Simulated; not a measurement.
# CH7AlBN: single points with varied inputs, part 2 of 2

Gaussian basis; the settings change from run to run.

### Step 7. SVWN5/def2-SVP

Set apart from the defaults: multiplicity 3, restricted open-shell orbitals.

The input, in.yaml:

```yaml
crystal:
  periodic: [false, false, false]
  atoms:
    - {symbol: B, position_ang: [-0.975478, 1.916578, -0.261218]}
    - {symbol: Al, position_ang: [-0.015436, 0.016578, -0.174349]}
    - {symbol: C, position_ang: [0.520196, -0.845197, 1.501640]}
    - {symbol: N, position_ang: [0.323342, -0.844677, -1.690735]}
    - {symbol: H, position_ang: [-0.374026, 2.954351, -0.328556]}
    - {symbol: H, position_ang: [-2.168289, 2.053085, -0.218166]}
    - {symbol: H, position_ang: [0.992709, -1.817197, 1.334058]}
    - {symbol: H, position_ang: [1.228971, -0.224598, 2.059751]}
    - {symbol: H, position_ang: [-0.339545, -1.004344, 2.160770]}
    - {symbol: H, position_ang: [0.771640, -1.745530, -1.746333]}
    - {symbol: H, position_ang: [0.101316, -0.516150, -2.616262]}
basis:
  gaussian: {orbitals: def2-SVP}
magnetization: {spin_polarized: false, initial_magnetization: 2}
hamiltonian: {xc: {name: SVWN5}}
output: {forces: true}
```

Run with:

```console
dft run in.yaml --threads 2 --pin off --events-out ev --progress --plain --max-ram 4352MiB
```

Log (excerpt; [...] marks lines left out):

```text
Functional definition: SVWN5
  name "SVWN5"
  cite "Dirac, Proc. Camb. Phil. Soc. 26, 376 (1930) doi:10.1017/S0305004100016108"
  cite "Slater, Phys. Rev. 81, 385 (1951) doi:10.1103/PhysRev.81.385"
  cite "Vosko, Wilk & Nusair, Can. J. Phys. 58, 1200 (1980) doi:10.1139/p80-159"
[...]
1083 factors; their error is unknown
[...]
mean field -9847.11493996 eV, -361.8747994294 hartree, gradient 2.0e-5 eV, S^2 2.000000; 5 other end points of the search recorded, 0 dependent functions left out
[...]
reference -9847.11498022 eV, -361.8748009087 hartree; 20, 18 occupied and 75, 77 virtual orbitals, 1083 factors
Total energy: -9847.11498022 eV, -361.8748009087 hartree
Atom 0 at    -0.975478     1.916578    -0.261218 Å, force    -0.417092     0.837171     0.070786 eV/Å
Atom 1 at    -0.015436     0.016578    -0.174349 Å, force     0.090629    -0.219708    -0.290480 eV/Å
Atom 2 at     0.520196    -0.845197     1.501640 Å, force    -0.167362     0.325168    -0.084494 eV/Å
Atom 3 at     0.323342    -0.844677    -1.690735 Å, force    -0.252663     0.613267     0.882526 eV/Å
Atom 4 at    -0.374026     2.954351    -0.328556 Å, force     1.265444    -0.037342    -0.051938 eV/Å
Atom 5 at    -2.168289     2.053085    -0.218166 Å, force    -0.723663    -1.036692     0.070587 eV/Å
Atom 6 at     0.992709    -1.817197     1.334058 Å, force     0.234461    -0.520360    -0.378306 eV/Å
Atom 7 at     1.228971    -0.224598     2.059751 Å, force     0.307446     0.420202     0.186085 eV/Å
Atom 8 at    -0.339545    -1.004344     2.160770 Å, force    -0.498577     0.019253     0.237728 eV/Å
Atom 9 at     0.771640    -1.745530    -1.746333 Å, force     0.387460    -0.765142     0.065909 eV/Å
Atom 10 at     0.101316    -0.516150    -2.616262 Å, force    -0.226083     0.364183    -0.708404 eV/Å
Dipole moment:     0.324983    -0.651935    -0.044405 e Å
```

It took 2.5 s on 2 threads of Intel Xeon Platinum 8375C at 2.90GHz, shared host.

Largest force 1.267 eV/Å, dipole 3.51 D.

### Step 8. B3LYP5/ANO-RCC-VTZP

This run has atoms shaken by 0.03 Å, density fitting with cc-pVTZ-jkfit, a point charge of 2.00 e beside it, relativity set to none.

The input, in.yaml:

```yaml
crystal:
  periodic: [false, false, false]
  atoms:
    - {symbol: B, position_ang: [-1.023916, 1.944540, -0.303507]}
    - {symbol: Al, position_ang: [-0.045638, 0.014667, -0.191480]}
    - {symbol: C, position_ang: [0.480788, -0.867121, 1.543084]}
    - {symbol: N, position_ang: [0.330019, -0.891774, -1.699858]}
    - {symbol: H, position_ang: [-0.363244, 2.931908, -0.297096]}
    - {symbol: H, position_ang: [-2.170238, 2.054422, -0.200688]}
    - {symbol: H, position_ang: [1.000701, -1.886222, 1.382211]}
    - {symbol: H, position_ang: [1.231975, -0.234364, 2.019520]}
    - {symbol: H, position_ang: [-0.321635, -1.058356, 2.144224]}
    - {symbol: H, position_ang: [0.797035, -1.764167, -1.739491]}
    - {symbol: H, position_ang: [0.063660, -0.513810, -2.657565]}
basis:
  gaussian: {orbitals: ANO-RCC-VTZP, fitting: {mean_field: cc-pVTZ-jkfit}, point_charges: [{charge: 2.00, position_ang: [5.669, -0.731, 0.780]}]}
hamiltonian: {xc: {name: B3LYP5}, pseudopotentials: {relativity: none}}
output: {forces: true}
```

Same command.

Log (excerpt; [...] marks lines left out):

```text
Functional definition: B3LYP5
  name "B3LYP5"
  cite "Stephens, Devlin, Chabalowski & Frisch, J. Phys. Chem. 98, 11623 (1994) doi:10.1021/j100096a001"
  cite "Becke, Phys. Rev. A 38, 3098 (1988) doi:10.1103/PhysRevA.38.3098"
  cite "Lee, Yang & Parr, Phys. Rev. B 37, 785 (1988) doi:10.1103/PhysRevB.37.785"
  cite "Vosko, Wilk & Nusair, Can. J. Phys. 58, 1200 (1980) doi:10.1139/p80-159"
[...]
568 factors; integrals over basis functions are off by at most 1.2e0 eV
[...]
mean field -9910.88621940 eV, -364.2183507230 hartree, gradient 3.7e-5 eV, S^2 0.000000; 0 other end points of the search recorded, 0 dependent functions left out
[...]
reference -9910.88657445 eV, -364.2183637707 hartree; 19, 19 occupied and 203, 203 virtual orbitals, 568 factors
WARN: the results are in doubt because the basis set is contracted for relativity, which is off
Total energy: -9910.88657445 eV, -364.2183637707 hartree
[...]
Atom 1 at    -0.045638     0.014667    -0.191480 Å, force    -0.637637    -0.133362    -0.114625 eV/Å
Atom 2 at     0.480788    -0.867121     1.543084 Å, force     3.238515    -0.912834    -2.764220 eV/Å
Atom 3 at     0.330019    -0.891774    -1.699858 Å, force    -0.543116     1.915957    -1.094552 eV/Å
Atom 4 at    -0.363244     2.931908    -0.297096 Å, force    -0.059936     0.199640    -0.145974 eV/Å
Atom 5 at    -2.170238     2.054422    -0.200688 Å, force    -0.835859     0.142784    -0.089253 eV/Å
Atom 6 at     1.000701    -1.886222     1.382211 Å, force    -0.736634     1.273172     0.065399 eV/Å
Atom 7 at     1.231975    -0.234364     2.019520 Å, force    -0.171251     0.148574     0.496110 eV/Å
Atom 8 at    -0.321635    -1.058356     2.144224 Å, force    -2.035433    -0.231392     1.869656 eV/Å
Atom 9 at     0.797035    -1.764167    -1.739491 Å, force     0.160439    -0.833086    -0.381683 eV/Å
Atom 10 at     0.063660    -0.513810    -2.657565 Å, force     0.622804    -0.993686     1.749731 eV/Å
Dipole moment:    -0.462304     0.061864    -0.232298 e Å
In doubt: the basis set is contracted for relativity, which is off
```

It took 4.7 s on 2 threads of Intel Xeon Platinum 8375C at 2.90GHz, shared host.

Largest force 4.355 eV/Å, dipole 2.50 D. The log holds a warning on this run.

### Step 9. wB97M-V/def2-SVPD

This run has a point charge of 0.50 e beside it.

The input, in.yaml:

```yaml
crystal:
  periodic: [false, false, false]
  atoms:
    - {symbol: B, position_ang: [-0.975478, 1.916578, -0.261218]}
    - {symbol: Al, position_ang: [-0.015436, 0.016578, -0.174349]}
    - {symbol: C, position_ang: [0.520196, -0.845197, 1.501640]}
    - {symbol: N, position_ang: [0.323342, -0.844677, -1.690735]}
    - {symbol: H, position_ang: [-0.374026, 2.954351, -0.328556]}
    - {symbol: H, position_ang: [-2.168289, 2.053085, -0.218166]}
    - {symbol: H, position_ang: [0.992709, -1.817197, 1.334058]}
    - {symbol: H, position_ang: [1.228971, -0.224598, 2.059751]}
    - {symbol: H, position_ang: [-0.339545, -1.004344, 2.160770]}
    - {symbol: H, position_ang: [0.771640, -1.745530, -1.746333]}
    - {symbol: H, position_ang: [0.101316, -0.516150, -2.616262]}
basis:
  gaussian: {orbitals: def2-SVPD, point_charges: [{charge: 0.50, position_ang: [6.098, 0.322, 0.228]}]}
hamiltonian: {xc: {name: wB97M-V}}
output: {forces: true}
```

Launched as before.

Log (excerpt; [...] marks lines left out):

```text
Functional definition: wB97M-V
  name "wB97M-V"
  cite "Mardirossian & Head-Gordon, J. Chem. Phys. 144, 214110 (2016) doi:10.1063/1.4952647"
  cite "Becke, J. Chem. Phys. 107, 8554 (1997) doi:10.1063/1.475007"
  cite "Vydrov & Van Voorhis, J. Chem. Phys. 133, 244103 (2010) doi:10.1063/1.3521275"
  # Of w^i u^j: cxij and so on, Table III.
[...]
  gx(w, u) = 1 - cx + cx01*u + cx10*w
  gss(w, u) = css00 + css04*u^4 + css10*w + css20*w^2 + css43*w^4*u^3
  gos(w, u) = cos00 + cos10*w + (cos20 + cos21*u)*w^2 + (cos60 + cos61*u)*w^6
[...]
      + integral(e_c_pw_mod_opposite_spin*gos(b97_w_opposite, b97_u_opposite)) + vv10(b, c)
1189 factors; their error is unknown
524 factors; integrals over basis functions are off by at most 4.8e-6 eV
[...]
Atom 1 at    -0.015436     0.016578    -0.174349 Å, force    -0.299097     0.303986     0.311508 eV/Å
Atom 2 at     0.520196    -0.845197     1.501640 Å, force     0.001497     0.106565    -0.290521 eV/Å
Atom 3 at     0.323342    -0.844677    -1.690735 Å, force     0.153589    -0.016876    -0.043360 eV/Å
Atom 4 at    -0.374026     2.954351    -0.328556 Å, force     0.067055     0.087313    -0.012209 eV/Å
Atom 5 at    -2.168289     2.053085    -0.218166 Å, force    -0.073427    -0.021028    -0.003166 eV/Å
Atom 6 at     0.992709    -1.817197     1.334058 Å, force     0.090237    -0.225252     0.009235 eV/Å
Atom 7 at     1.228971    -0.224598     2.059751 Å, force     0.134571     0.118359     0.169948 eV/Å
Atom 8 at    -0.339545    -1.004344     2.160770 Å, force    -0.142360    -0.030883     0.138841 eV/Å
Atom 9 at     0.771640    -1.745530    -1.746333 Å, force     0.067117    -0.250160    -0.052832 eV/Å
Atom 10 at     0.101316    -0.516150    -2.616262 Å, force    -0.069266     0.058057    -0.245873 eV/Å
Dipole moment:    -0.049515    -0.114246    -0.109346 e Å
```

It took 8 s on 2 threads of Intel Xeon Platinum 8375C at 2.90GHz, shared host.

Largest force 0.528 eV/Å, dipole 0.80 D.

### Step 10. PBE0-DH/6-31G

Set apart from the defaults: a grid of angular degree 47.

in.yaml, as its differences from that of step 9:

```diff
@@ -15,4 +15,4 @@
 basis:
-  gaussian: {orbitals: def2-SVPD, point_charges: [{charge: 0.50, position_ang: [6.098, 0.322, 0.228]}]}
-hamiltonian: {xc: {name: wB97M-V}}
+  gaussian: {orbitals: 6-31G, final_grid: {core_spheres: 20, valence_spheres: 16, degree: 47}}
+hamiltonian: {xc: {name: PBE0-DH}}
 output: {forces: true}
```

Same command.

Log (excerpt; [...] marks lines left out):

```text
Functional definition: PBE0-DH
  name "PBE0-DH"
  cite "Brémond & Adamo, J. Chem. Phys. 135, 024106 (2011) doi:10.1063/1.3604569"
  cite "Perdew, Burke & Ernzerhof, Phys. Rev. Lett. 77, 3865 (1996) doi:10.1103/PhysRevLett.77.3865"
[...]
747 factors; integrals over basis functions are off by at most 2.5e-4 eV
[...]
mean field -9902.41964272 eV, -363.9072097690 hartree, gradient 5.9e-6 eV, S^2 0.000000; 0 other end points of the search recorded, 0 dependent functions left out
8 core orbitals not correlated: weight in the atoms' cores, before any rotation towards them, 1.000 or more for the frozen orbitals, at most 0.000 for the correlated occupied ones
reference -9902.41966226 eV, -363.9072104870 hartree; 11, 11 occupied and 35, 35 virtual orbitals, 747 factors
second order -9.89870514 eV of doubles, -0.00000000 eV of singles
[...]
Total energy: -9903.65700040 eV, -363.9526818251 hartree
[...]
Atom 1 at    -0.015436     0.016578    -0.174349 Å, force    -0.149456     0.318149     0.214212 eV/Å
Atom 2 at     0.520196    -0.845197     1.501640 Å, force     0.095112    -0.146333     0.323680 eV/Å
Atom 3 at     0.323342    -0.844677    -1.690735 Å, force     0.140713    -0.353040    -0.583646 eV/Å
Atom 4 at    -0.374026     2.954351    -0.328556 Å, force     0.012842    -0.036547     0.000143 eV/Å
Atom 5 at    -2.168289     2.053085    -0.218166 Å, force     0.022165    -0.032949    -0.000356 eV/Å
Atom 6 at     0.992709    -1.817197     1.334058 Å, force    -0.008753     0.014239    -0.024570 eV/Å
Atom 7 at     1.228971    -0.224598     2.059751 Å, force     0.013678     0.005285    -0.022443 eV/Å
Atom 8 at    -0.339545    -1.004344     2.160770 Å, force    -0.015053    -0.008484    -0.021691 eV/Å
Atom 9 at     0.771640    -1.745530    -1.746333 Å, force     0.018455    -0.023656     0.098553 eV/Å
Atom 10 at     0.101316    -0.516150    -2.616262 Å, force    -0.044691     0.092208     0.018578 eV/Å
Dipole moment:     0.049770    -0.114097    -0.125270 e Å
```

Run time: 4.9 s. Hardware: 2 threads of Intel Xeon Platinum 8375C at 2.90GHz, shared host.

Largest force 0.696 eV/Å, dipole 0.85 D.

### Step 11. The runs in one table

| level | charge | multiplicity | geometry | functions | energy (eV) | time |
| --- | --- | --- | --- | --- | --- | --- |
| revPBE0/def2-SVP | 0 | 3 | relaxed | 95 | -9904.502 | 3.1 s |
| PBE-QIDH/cc-pVTZ-DK | 0 | 1 | relaxed, point charge | 222 | -9918.875 | 46 s |
| BLYP/pcseg-2 | 0 | 1 | relaxed | 222 | -9914.560 | 2.8 s |
| wPBEh/aug-pcseg-2 | 1 | 2 | relaxed | 349 | -9900.277 | 2 min |
| BLYP/def2-SVP | 1 | 2 | relaxed | 95 | -9899.112 | 4.2 s |
| SVWN5/def2-SVP | 0 | 3 | relaxed | 95 | -9847.115 | 2.5 s |
| B3LYP5/ANO-RCC-VTZP | 0 | 1 | shaken, point charge | 222 | -9910.887 | 4.7 s |
| wB97M-V/def2-SVPD | 0 | 1 | relaxed, point charge | 140 | -9907.565 | 8 s |
| PBE0-DH/6-31G | 0 | 1 | relaxed | 54 | -9903.657 | 4.9 s |

### Step 12. What came out

The summary covers parts 1 to 2.

| quantity | value |
| --- | --- |
| runs | 9 |
| quickest | SVWN5/def2-SVP, 2.5 s |
| slowest | wPBEh/aug-pcseg-2, 2 min |
| spread of total energies, same state and geometry | 10.9 eV |
| dipole, same state and geometry | 0.85 to 0.87 D |

wPBEh/aug-pcseg-2 took 48 times as long as SVWN5/def2-SVP. The jobs differ in tasks and options as well as level. At the PBE0-D4/def2-TZVP geometry and in the same state, runs without warnings or point charges leave forces up to 0.70 eV/Å (PBE0-DH/6-31G).
